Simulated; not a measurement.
# Ni3Sn4: relaxing cell and atoms and elastic constants, part 2 of 2

Aim: for Ni3Sn4, 2 runs in a chain (relaxing cell and atoms and elastic constants).

DFT r2SCAN, scalar-relativistic, plane waves, PAW. Earlier steps stand in the parts before.

## 3. Elastic constants

It takes the final geometry of step 2.

input.yaml

```yaml
crystal:
  lattice:
    - [6.0879634171, -2.0281126569, -0.0045861662]
    - [6.0879634171, 2.0281126569, -0.0045861662]
    - [-1.3503517493, 0.0, 5.0280075603]
  atoms:
    - { symbol: Ni, position: [0.0, 0.0, 0.0] }
    - { symbol: Ni, position: [0.2153714639, 0.2153714639, 0.3363487557] }
    - { symbol: Ni, position: [0.7846285361, 0.7846285361, 0.6636512443] }
    - { symbol: Sn, position: [0.1722425506, 0.1722425506, 0.8125908559] }
    - { symbol: Sn, position: [0.8277574494, 0.8277574494, 0.1874091441] }
    - { symbol: Sn, position: [0.4275385136, 0.4275385136, 0.6865417654] }
    - { symbol: Sn, position: [0.5724614864, 0.5724614864, 0.3134582346] }
scf:
  occupations: { method: gaussian, width: 0.1 }
output:
  eigenvalues: true
kpoints:
  mp_grid: { grid: [12, 12, 10] }
hamiltonian:
  xc: r2scan
elastic:
  mode: relaxed_ion
  amplitude: 0.005
  stencil: two_point
```

On the command line:

```bash
dft run input.yaml --threads 8 --pin off --max-ram 24576MiB --backend cpu --events-out ev --progress --plain --runs-dir out
```

The program printed:

```text
Warning: RAYON_NUM_THREADS=8 ignored (pool sized by the plan → 8); use --threads N
Engine: dft, x86_64-unknown-linux-gnu
Pseudopotentials: kind: paw
Pseudopotential: Ni, paw, valence charge 18, recommended cutoff 500 eV (meta_gga), Ni.paw
Pseudopotential: Sn, paw, valence charge 14, recommended cutoff 500 eV (meta_gga), Sn.paw
Functional definition: r2SCAN
  parameter k0 = 0.174
  parameter k1 = 0.065
  parameter a1 = 4.9479
  exchange = r2scan_x(k0 = k0, k1 = k1, a1 = a1)
  correlation = r2scan_c
Crystal: 7 atoms, lattice volume = 124.137 Å³
Basis set: ecut = 500 eV, 3161 PW (Γ), exchange–correlation on 192×192×160 points (64 copies of the dense FFT grid, shifted against one another)
Bands: 66, of which v1, the nominal top of the filled ones, is band 55 counted from 1 (54 counted from 0)
Symmetry: 4 space group operations
Space group: C2/m (ITA 12), of the structure as read, at distance tolerance 5.0e-5 Å
k-points: 398 of 1440
Non-local potential: Ni, projectors of the file, l = 0: 3, l = 1: 2, l = 2: 3, l = 3: 1
Non-local potential: Sn, projectors of the file, l = 0: 2, l = 1: 2, l = 2: 2, l = 3: 2
PAW form: soft (Blöchl's): semilocal exchange-correlation on the pseudo side does not see the compensation charge
PAW frozen core: Ni, regenerated for the run's functional (the file was generated under x = pbe(κ = 0.804, μ = 0.2195149727645171), c = pbe(β = 0.06672455060314922))
PAW frozen core: Sn, regenerated for the run's functional (the file was generated under x = pbe(κ = 0.804, μ = 0.2195149727645171), c = pbe(β = 0.06672455060314922))
PAW one-centre angular grid: Ni, 590 points (default); XC on 160 Gauss nodes
PAW one-centre angular grid: Sn, 590 points (default); XC on 249 of its mesh's 2787 points in the sphere
Initial density: superposition of atomic densities (neutral atoms: chi_scale 0, normalization atom), corrected by the library's trained network
Initial wavefunctions: pseudopotential atomic-orbital guess
Functional: x = r2scan, c = r2scan; τ floored in thin density (d = 2e-4 eV/Å³)
SCF iter   1: F=—  HF=-41691.524564 eV  |F-HF|=—  |Δ(HF+E_count)|=         —  Δρ=3.02e-2  dr2=9.77e-1  dr2_τ=1.60e-1  ethr=1.77e-3  ⟨swp⟩=5.9  Hψ=102232  notcnv=0  defer=420
preconditioner: auto → Kerker (q_TF=auto, 2.674 Å⁻¹)  [metal: Δε(μ)=0.003 eV  Ē_g=16.220 eV  σ=0.100 eV  W_gap=0.02  n_scr=36 (ndim 8)  ℏωp=30.9 eV  f_vac=0.001  D(μ)=2.54/eV (n_scr^D=12)]
SCF iter   2: F=—  HF=-41691.766197 eV  |F-HF|=—  |Δ(HF+E_count)|=   2.42e-1  Δρ=3.42e-2  dr2=8.84e-1  dr2_τ=5.35e-3  ethr=8.88e-4  ⟨swp⟩=3.0  Hψ=42750  notcnv=0  defer=1599
SCF iter   3: F=—  HF=-41691.656202 eV  |F-HF|=—  |Δ(HF+E_count)|=   1.10e-1  Δρ=4.91e-3  dr2=3.27e-2  dr2_τ=1.63e-4  ethr=8.03e-4  ⟨swp⟩=2.2  Hψ=33716  notcnv=0  defer=1599
SCF iter   4: F=—  HF=-41691.655535 eV  |F-HF|=—  |Δ(HF+E_count)|=   6.67e-4  Δρ=9.02e-3  dr2=7.75e-2  dr2_τ=2.73e-4  ethr=2.97e-5  ⟨swp⟩=2.0  Hψ=53736  notcnv=0  defer=1602
SCF iter   5: F=—  HF=-41691.650580 eV  |F-HF|=—  |Δ(HF+E_count)|=   4.96e-3  Δρ=3.80e-3  dr2=9.62e-3  dr2_τ=2.47e-5  ethr=2.97e-5  ⟨swp⟩=2.0  Hψ=32912  notcnv=0  defer=1602
SCF iter   6: F=—  HF=-41691.651320 eV  |F-HF|=—  |Δ(HF+E_count)|=   7.41e-4  Δρ=2.68e-3  dr2=6.34e-3  dr2_τ=1.68e-5  ethr=8.74e-6  ⟨swp⟩=2.0  Hψ=44980  notcnv=0  defer=1602
SCF iter   7: F=—  HF=-41691.651112 eV  |F-HF|=—  |Δ(HF+E_count)|=   2.08e-4  Δρ=1.76e-3  dr2=2.72e-3  dr2_τ=1.29e-5  ethr=5.76e-6  ⟨swp⟩=1.0  Hψ=24662  notcnv=0  defer=1602
SCF iter   8: F=—  HF=-41691.650991 eV  |F-HF|=—  |Δ(HF+E_count)|=   1.21e-4  Δρ=7.05e-4  dr2=4.04e-4  dr2_τ=1.23e-6  ethr=2.48e-6  ⟨swp⟩=1.0  Hψ=24694  notcnv=0  defer=1602
SCF iter   9: F=—  HF=-41691.650967 eV  |F-HF|=—  |Δ(HF+E_count)|=   2.36e-5  Δρ=1.08e-4  dr2=8.90e-6  dr2_τ=6.15e-8  ethr=3.67e-7  ⟨swp⟩=1.9  Hψ=27916  notcnv=0  defer=1602
SCF iter  10: F=—  HF=-41691.650931 eV  |F-HF|=—  |Δ(HF+E_count)|=   3.62e-5  Δρ=1.35e-5  dr2=3.00e-7  dr2_τ=7.60e-9  ethr=8.09e-9  ⟨swp⟩=2.0  Hψ=40424  notcnv=0  defer=1602
SCF iter  11: F=—  HF=-41691.650931 eV  |F-HF|=—  |Δ(HF+E_count)|=   5.80e-8  Δρ=1.80e-5  dr2=3.15e-7  dr2_τ=8.31e-10  ethr=2.73e-10  ⟨swp⟩=2.0  Hψ=44052  notcnv=0  defer=1602
SCF iter  12: F=—  HF=-41691.650931 eV  |F-HF|=—  |Δ(HF+E_count)|=   1.61e-8  Δρ=5.52e-6  dr2=2.63e-8  dr2_τ=1.01e-10  ethr=2.73e-10  ⟨swp⟩=2.0  Hψ=30287  notcnv=0  defer=1602
SCF iter  13: F=—  HF=-41691.650931 eV  |F-HF|=—  |Δ(HF+E_count)|=  4.95e-10  Δρ=1.26e-6  dr2=1.48e-9  dr2_τ=1.10e-11  ethr=2.39e-11  ⟨swp⟩=1.8  Hψ=31282  notcnv=0  defer=1602
SCF iter  14: F=—  HF=-41691.650931 eV  |F-HF|=—  |Δ(HF+E_count)|=  4.51e-10  Δρ=1.99e-6  dr2=3.93e-9  dr2_τ=1.19e-11  ethr=1.35e-12  ⟨swp⟩=2.0  Hψ=39654  notcnv=0  defer=1602
SCF iter  15: F=—  HF=-41691.650931 eV  |F-HF|=—  |Δ(HF+E_count)|=  2.04e-10  Δρ=5.30e-7  dr2=3.09e-10  dr2_τ=1.27e-12  ethr=1.35e-12  ⟨swp⟩=2.0  Hψ=29698  notcnv=0  defer=1602
SCF iter  16: F=—  HF=-41691.650931 eV  |F-HF|=—  |Δ(HF+E_count)|=  2.18e-11  Δρ=2.16e-7  dr2=4.70e-11  dr2_τ=8.61e-14  ethr=2.81e-13 (applied; sched 1.00e-12)  ⟨swp⟩=1.0  Hψ=24670  notcnv=0  defer=1606
SCF iter  17: F=—  HF=-41691.650931 eV  |F-HF|=—  |Δ(HF+E_count)|=  7.28e-12  Δρ=8.51e-8  dr2=6.97e-12  dr2_τ=2.87e-14  ethr=4.27e-14 (applied; sched 1.00e-12)  ⟨swp⟩=2.0  Hψ=35716  notcnv=0  defer=1606
SCF iter  18: F=—  HF=-41691.650931 eV  |F-HF|=—  |Δ(HF+E_count)|=    0.00e0  Δρ=1.80e-8  dr2=3.04e-13  dr2_τ=1.37e-15  ethr=6.34e-15 (applied; sched 1.00e-12)  ⟨swp⟩=1.4  Hψ=25430  notcnv=0  defer=1606
SCF iter  19: F=-41691.650931 eV  HF=-41691.650931 eV  |F-HF|=7.28e-12  |Δ(HF+E_count)|=    0.00e0  Δρ=2.92e-9  dr2=1.05e-14  dr2_τ=1.03e-16  ethr=1.00e-12  ⟨swp⟩=10.7  Hψ=130096  notcnv=0
SCF 1 converged in 19 iterations: F = -41691.650931 eV  dr2 = 1.05e-14
relax step   1: F+E_penalty+E_count = -41691.65093114 eV  Δ(F+E_penalty+E_count) = +0.000e0 eV  max|allowed force component| = 6.218e-4 eV/Å  Δτ_max = 0.0000 Å  (19 SCF iters, accepted)
[... from here on, the SCF cycles and remarks between the steps are left out, and one step in 2 is shown ...]
relax step   2: F+E_penalty+E_count = -41691.65093117 eV  Δ(F+E_penalty+E_count) = -3.324e-8 eV  max|allowed force component| = 8.260e-4 eV/Å  Δτ_max = 0.0002 Å  (17 SCF iters, accepted)
relax step   4: F+E_penalty+E_count = -41691.65093131 eV  Δ(F+E_penalty+E_count) = -2.798e-8 eV  max|allowed force component| = 8.959e-5 eV/Å  Δτ_max = 0.0001 Å  (11 SCF iters, accepted)
relax step   1: F+E_penalty+E_count = -41691.64877763 eV  Δ(F+E_penalty+E_count) = +0.000e0 eV  max|allowed force component| = 1.745e-2 eV/Å  Δτ_max = 0.0000 Å  (20 SCF iters, accepted)
relax step   3: F+E_penalty+E_count = -41691.64888923 eV  Δ(F+E_penalty+E_count) = -1.680e-6 eV  max|allowed force component| = 5.879e-4 eV/Å  Δτ_max = 0.0004 Å  (13 SCF iters, accepted)
relax step   5: F+E_penalty+E_count = -41691.64888929 eV  Δ(F+E_penalty+E_count) = -8.004e-10 eV  max|allowed force component| = 6.006e-6 eV/Å  Δτ_max = 0.0000 Å  (8 SCF iters, accepted)
relax step   2: F+E_penalty+E_count = -41691.64903320 eV  Δ(F+E_penalty+E_count) = -9.935e-5 eV  max|allowed force component| = 2.299e-3 eV/Å  Δτ_max = 0.0030 Å  (16 SCF iters, accepted)
relax step   4: F+E_penalty+E_count = -41691.64903469 eV  Δ(F+E_penalty+E_count) = -2.450e-7 eV  max|allowed force component| = 2.890e-4 eV/Å  Δτ_max = 0.0002 Å  (14 SCF iters, accepted)
relax step   6: F+E_penalty+E_count = -41691.64903471 eV  Δ(F+E_penalty+E_count) = -5.588e-9 eV  max|allowed force component| = 6.078e-6 eV/Å  Δτ_max = 0.0000 Å  (10 SCF iters, accepted)
relax step   2: F+E_penalty+E_count = -41691.64921993 eV  Δ(F+E_penalty+E_count) = -1.066e-4 eV  max|allowed force component| = 1.024e-3 eV/Å  Δτ_max = 0.0021 Å  (15 SCF iters, accepted)
relax step   4: F+E_penalty+E_count = -41691.64922033 eV  Δ(F+E_penalty+E_count) = -9.328e-9 eV  max|allowed force component| = 1.579e-5 eV/Å  Δτ_max = 0.0000 Å  (11 SCF iters, accepted)
relax step   2: F+E_penalty+E_count = -41691.64921909 eV  Δ(F+E_penalty+E_count) = -9.934e-5 eV  max|allowed force component| = 4.125e-4 eV/Å  Δτ_max = 0.0020 Å  (15 SCF iters, accepted)
relax step   1: F+E_penalty+E_count = -41691.64911100 eV  Δ(F+E_penalty+E_count) = +0.000e0 eV  max|allowed force component| = 1.415e-2 eV/Å  Δτ_max = 0.0000 Å  (21 SCF iters, accepted)
relax step   3: F+E_penalty+E_count = -41691.64916241 eV  Δ(F+E_penalty+E_count) = -9.186e-7 eV  max|allowed force component| = 1.907e-4 eV/Å  Δτ_max = 0.0002 Å  (14 SCF iters, accepted)
relax step   1: F+E_penalty+E_count = -41691.64911640 eV  Δ(F+E_penalty+E_count) = +0.000e0 eV  max|allowed force component| = 1.295e-2 eV/Å  Δτ_max = 0.0000 Å  (19 SCF iters, accepted)
relax step   3: F+E_penalty+E_count = -41691.64916385 eV  Δ(F+E_penalty+E_count) = -9.785e-8 eV  max|allowed force component| = 1.690e-4 eV/Å  Δτ_max = 0.0001 Å  (11 SCF iters, accepted)
relax step   1: F+E_penalty+E_count = -41691.65022824 eV  Δ(F+E_penalty+E_count) = +0.000e0 eV  max|allowed force component| = 2.001e-2 eV/Å  Δτ_max = 0.0000 Å  (17 SCF iters, accepted)
relax step   3: F+E_penalty+E_count = -41691.65028503 eV  Δ(F+E_penalty+E_count) = -1.707e-6 eV  max|allowed force component| = 3.054e-4 eV/Å  Δτ_max = 0.0004 Å  (11 SCF iters, accepted)
relax step   1: F+E_penalty+E_count = -41691.65022824 eV  Δ(F+E_penalty+E_count) = +0.000e0 eV  max|allowed force component| = 2.001e-2 eV/Å  Δτ_max = 0.0000 Å  (17 SCF iters, accepted)
relax step   3: F+E_penalty+E_count = -41691.65028505 eV  Δ(F+E_penalty+E_count) = -4.513e-7 eV  max|allowed force component| = 1.277e-4 eV/Å  Δτ_max = 0.0002 Å  (12 SCF iters, accepted)
relax step   5: F+E_penalty+E_count = -41691.65028505 eV  Δ(F+E_penalty+E_count) = -3.638e-10 eV  max|allowed force component| = 9.588e-6 eV/Å  Δτ_max = 0.0000 Å  (8 SCF iters, accepted)
relax step   2: F+E_penalty+E_count = -41691.65034547 eV  Δ(F+E_penalty+E_count) = -5.881e-5 eV  max|allowed force component| = 1.651e-3 eV/Å  Δτ_max = 0.0020 Å  (18 SCF iters, accepted)
relax step   4: F+E_penalty+E_count = -41691.65034609 eV  Δ(F+E_penalty+E_count) = -2.310e-8 eV  max|allowed force component| = 1.529e-5 eV/Å  Δτ_max = 0.0000 Å  (11 SCF iters, accepted)
relax step   2: F+E_penalty+E_count = -41691.65039756 eV  Δ(F+E_penalty+E_count) = -6.104e-5 eV  max|allowed force component| = 6.644e-4 eV/Å  Δτ_max = 0.0018 Å  (16 SCF iters, accepted)
relax step   1: F+E_penalty+E_count = -41691.65032418 eV  Δ(F+E_penalty+E_count) = +0.000e0 eV  max|allowed force component| = 2.029e-2 eV/Å  Δτ_max = 0.0000 Å  (17 SCF iters, accepted)
relax step   3: F+E_penalty+E_count = -41691.65044662 eV  Δ(F+E_penalty+E_count) = -5.596e-6 eV  max|allowed force component| = 3.330e-4 eV/Å  Δτ_max = 0.0006 Å  (13 SCF iters, accepted)
relax step   5: F+E_penalty+E_count = -41691.65044665 eV  Δ(F+E_penalty+E_count) = -2.510e-9 eV  max|allowed force component| = 1.564e-6 eV/Å  Δτ_max = 0.0000 Å  (9 SCF iters, accepted)
relax step   2: F+E_penalty+E_count = -41691.65044651 eV  Δ(F+E_penalty+E_count) = -1.223e-4 eV  max|allowed force component| = 6.653e-4 eV/Å  Δτ_max = 0.0035 Å  (14 SCF iters, accepted)
relax step   4: F+E_penalty+E_count = -41691.65044664 eV  Δ(F+E_penalty+E_count) = -2.352e-8 eV  max|allowed force component| = 3.381e-5 eV/Å  Δτ_max = 0.0000 Å  (11 SCF iters, accepted)
[... 4 lines left out ...]
SCF 70 converged in 3 iterations: F = -41691.650447 eV  dr2 = 3.58e-15
SCF converged after 2 iterations
Free energy (F): -41691.650931 eV
Harris-Foulkes:  -41691.650931 eV  (|F-HF|=7.28e-12)
Internal energy: -41691.637123 eV  (E = F + TS)
E sigma→0 (E₀):  -41691.644027 eV
Entropy (-TS):   -0.013809 eV (-1.973 meV/atom)
Fermi energy:    14.447960 eV
--- Per-component energies (eV) ---
  E_band       = -1272.234510
  E_kinetic    = 1607.561233
  E_local      = -16221.570685  (includes V_loc(G=0)·N_el)
  E_nonlocal   = 1806.696999
  E_hartree    = 7717.188100
  E_xc         = -1734.739709
  E_vxc        = -769.770314  (∫ρ·V_xc dr)
  E_paw        = -21595.289002  (= ΣΔE_a)
  E_vpaw       = -3182.261869  (= ΣTr[D̂ρ^β])
  E_aug_tail   = 0.000706  (compensation charges beyond the density's cutoff)
  E_vtau       = 52.733225  (kinetic-family band-sum trace: ∫τ·v_τ [+ j·A + Jᵃ·Aᵃ] dr)
  E_ewald      = -13273.525838
  E_core_change = 2.041074  (= ΣΔE_core)
  E_smearing   = -0.013809  (= −TS)
  E_closure    = -0.000000  (closes the sum)
  Σ components = -41691.650931   (vs F -41691.650931, Δ=0.00e0)
--- Forces (eV/Å), atoms counted from 1 ---
  atom   1  Ni     0.00000000     0.00000000     0.00000000
  atom   2  Ni    -0.00000122     0.00000000    -0.00001702
  atom   3  Ni     0.00000122    -0.00000000     0.00001702
  atom   4  Sn    -0.00002184    -0.00000000    -0.00001098
  atom   5  Sn     0.00002184     0.00000000     0.00001098
  atom   6  Sn     0.00000131     0.00000000     0.00001546
  atom   7  Sn    -0.00000131    -0.00000000    -0.00001546
  max |Σ_I F_I| component: 3.39e-21 eV/Å
--- Stress (GPa, compression-positive) ---
        0.013369       0.000000       0.006679
        0.000000      -0.004711      -0.000000
        0.006679      -0.000000      -0.005834
  P = ⅓ Tr σ = 0.0009 GPa (0.009 kbar)
--- Band table (eV; the first three rows and the last of 398) ---
[... 4 lines left out ...]
--- Elastic constants: 6 strain directions × 2 members + reference (group order 4) ---
  dense FFT box of the reference and of every strained cell: 48×48×40
  strains applied: 11, 22, 33, 23, 13, 12; error gains: componentwise 1.00 (the most a stress slope's error grows in a printed constant), spectral 1.00 (1 for all six strains in a standard setting)
  reference relaxed by the batch: 5 steps; max|allowed force component| 6.22e-4 eV/Å at the deck's positions, 2.19e-5 at the last accepted step, 2.18e-5 by the solve of record
  largest displacement 1.7e-4 Å; the constants are those of the deck's cell at these positions:
  atoms:
    - { symbol: Ni, position: [3.180812617082052e-22, 3.180812617082052e-22, 5.802590842600674e-25] }
    - { symbol: Ni, position: [0.21538565810075716, 0.21538565810075716, 0.33635063874725674] }
    - { symbol: Ni, position: [0.7846143418992427, 0.7846143418992427, 0.6636493612527432] }
    - { symbol: Sn, position: [0.17224465128192504, 0.17224465128192504, 0.8125894479484019] }
    - { symbol: Sn, position: [0.8277553487180751, 0.8277553487180751, 0.18741055205159807] }
    - { symbol: Sn, position: [0.4275314532047661, 0.4275314532047661, 0.6865422688177104] }
    - { symbol: Sn, position: [0.5724685467952338, 0.5724685467952338, 0.31345773118228953] }
  C = ∂σ_k/∂η_j (tension-positive GPa; Voigt order 11 22 33 23 13 12):
       203.231     68.523     71.101      0.000    -26.672      0.000
        68.515    176.751     87.315      0.000      7.061     -0.000
        71.144     87.370    182.859      0.000     -8.913      0.000
        -0.000     -0.000     -0.000     66.668      0.000      9.634
       -26.683      7.074     -8.936      0.000     57.765      0.000
         0.000     -0.000      0.000      9.635     -0.000     50.067
  reference stress σ⁰ (GPa):     -0.013      0.005      0.006      0.000     -0.007     -0.000
  C* (energy form; C + prestress term) asymmetry max|C*_kj − C*_jk| = 6.236e-2 GPa — a small one proves nothing (zero by symmetry where the batch's group is 432, −43m or m−3m); a large one is finite-difference/SCF noise where every solve meets its electron count
  moduli (Voigt/Reuss/Hill, GPa): K = 112.98/111.38/112.18   G = 57.29/53.49/55.39   E = 142.68   ν = 0.288
  mechanically stable: yes (min eigenvalue of sym C = 45.65 GPa)
  strain η (Voigt 11):  stress-route row diagonal C_11 = 203.23 GPa, energy-path curvature d²(F+E_count+ΔE)/dδ²/Ω₀ = 203.26 GPa
         δ    σ_11 (GPa)             F (eV)   n_scf  n_hpsi   n_pw
    -5.000e-3      -1.0463      -41691.6488893       2  226320   3166   relax 5 steps, max|allowed force component| 6.01e-6 eV/Å
     5.000e-3       0.9860      -41691.6490347       3  314208   3190   relax 6 steps, max|allowed force component| 6.08e-6 eV/Å
  strain η (Voigt 22):  stress-route row diagonal C_22 = 176.75 GPa, energy-path curvature d²(F+E_count+ΔE)/dδ²/Ω₀ = 176.76 GPa
         δ    σ_22 (GPa)             F (eV)   n_scf  n_hpsi   n_pw
    -5.000e-3      -0.8937      -41691.6492203       2  220032   3159   relax 4 steps, max|allowed force component| 1.58e-5 eV/Å
     5.000e-3       0.8738      -41691.6492191       2  221308   3190   relax 3 steps, max|allowed force component| 4.20e-5 eV/Å
  strain η (Voigt 33):  stress-route row diagonal C_33 = 182.86 GPa, energy-path curvature d²(F+E_count+ΔE)/dδ²/Ω₀ = 182.82 GPa
         δ    σ_33 (GPa)             F (eV)   n_scf  n_hpsi   n_pw
    -5.000e-3      -0.9270      -41691.6491624       2  225036   3166   relax 4 steps, max|allowed force component| 1.49e-5 eV/Å
     5.000e-3       0.9016      -41691.6491639       2  222151   3197   relax 4 steps, max|allowed force component| 2.58e-5 eV/Å
  strain η (Voigt 23):  stress-route row diagonal C_44 = 66.67 GPa, energy-path curvature d²(F+E_count+ΔE)/dδ²/Ω₀ = 66.66 GPa
         δ    σ_23 (GPa)             F (eV)   n_scf  n_hpsi   n_pw
    -5.000e-3      -0.3333      -41691.6502851       3  595425   3173   relax 4 steps, max|allowed force component| 3.19e-5 eV/Å
     5.000e-3       0.3333      -41691.6502851       2  397581   3173   relax 5 steps, max|allowed force component| 9.59e-6 eV/Å
  strain η (Voigt 13):  stress-route row diagonal C_55 = 57.77 GPa, energy-path curvature d²(F+E_count+ΔE)/dδ²/Ω₀ = 57.77 GPa
         δ    σ_13 (GPa)             F (eV)   n_scf  n_hpsi   n_pw
    -5.000e-3      -0.2960      -41691.6503461       2  227360   3181   relax 4 steps, max|allowed force component| 1.53e-5 eV/Å
     5.000e-3       0.2816      -41691.6503976       3  332780   3178   relax 3 steps, max|allowed force component| 3.95e-5 eV/Å
  strain η (Voigt 12):  stress-route row diagonal C_66 = 50.07 GPa, energy-path curvature d²(F+E_count+ΔE)/dδ²/Ω₀ = 50.05 GPa
         δ    σ_12 (GPa)             F (eV)   n_scf  n_hpsi   n_pw
    -5.000e-3      -0.2503      -41691.6504466       2  410290   3174   relax 5 steps, max|allowed force component| 1.56e-6 eV/Å
     5.000e-3       0.2503      -41691.6504466       3  601470   3174   relax 4 steps, max|allowed force component| 3.38e-5 eV/Å
```

It took 37 min on 8 threads of Intel Xeon Gold 6455B (Sapphire Rapids), shared host; peak memory 6.1 GiB.

Derived from the tensor and the density, 8.707 g/cm³, with v_l = √((B+4G/3)/ρ), v_t = √(G/ρ), v_m = [(2/v_t³+1/v_l³)/3]^(−1/3) and Θ = (ħ/k_B)·v_m·(6π²n/V)^(1/3):

| quantity | value |
| --- | --- |
| bulk modulus B | 112.2 GPa |
| shear modulus G | 55.4 GPa |
| B/G | 2.03 |
| universal anisotropy index | 0.37 |
| sound speeds v_l, v_t | 4622, 2522 m/s |
| Debye temperature Θ | 321 K |

Young's modulus by Cartesian direction:

```
direction  E (GPa)
(1, 0, 0)      155
(0, 1, 0)      124
(0, 0, 1)      131
(1, 1, 0)      128
(1, 0, 1)      105
(0, 1, 1)      162
(1, 1, 1)      147
```

## 4. Results

This closing draws on all 2 parts.

| step | volume (Å³/atom) | pressure (GPa) | energy (eV) | gap on the mesh (eV) | time |
| --- | --- | --- | --- | --- | --- |
| 2 | 17.73 | 0.0 | -41691.644 | 0.00 | 2.9 min |

```
                           quantity                                                                        value
relaxed cell, step 2 (conventional)  a = 12.176 Å, b = 4.056 Å, c = 5.206 Å, α = 90.00°, β = 105.08°, γ = 90.00°
        C11, C12, C44 (relaxed-ion)                                                              203, 69, 67 GPa
        C33, C13, C66 (relaxed-ion)                                                              183, 71, 50 GPa
       B, G, E (Hill) (relaxed-ion)                                                             112, 55, 143 GPa
        Poisson ratio (relaxed-ion)                                                                         0.29
                  Debye temperature                                                                        321 K
```

It is stable against strain: the least eigenvalue of C is 46 GPa. B/G = 2.03 lies over 1.75, which by Pugh's rule of thumb suggests ductile behaviour; Young's modulus ranges from about 105 to 201 GPa with direction. Spin polarisation is off in the runs that give these values; a magnetic solution could lie lower.
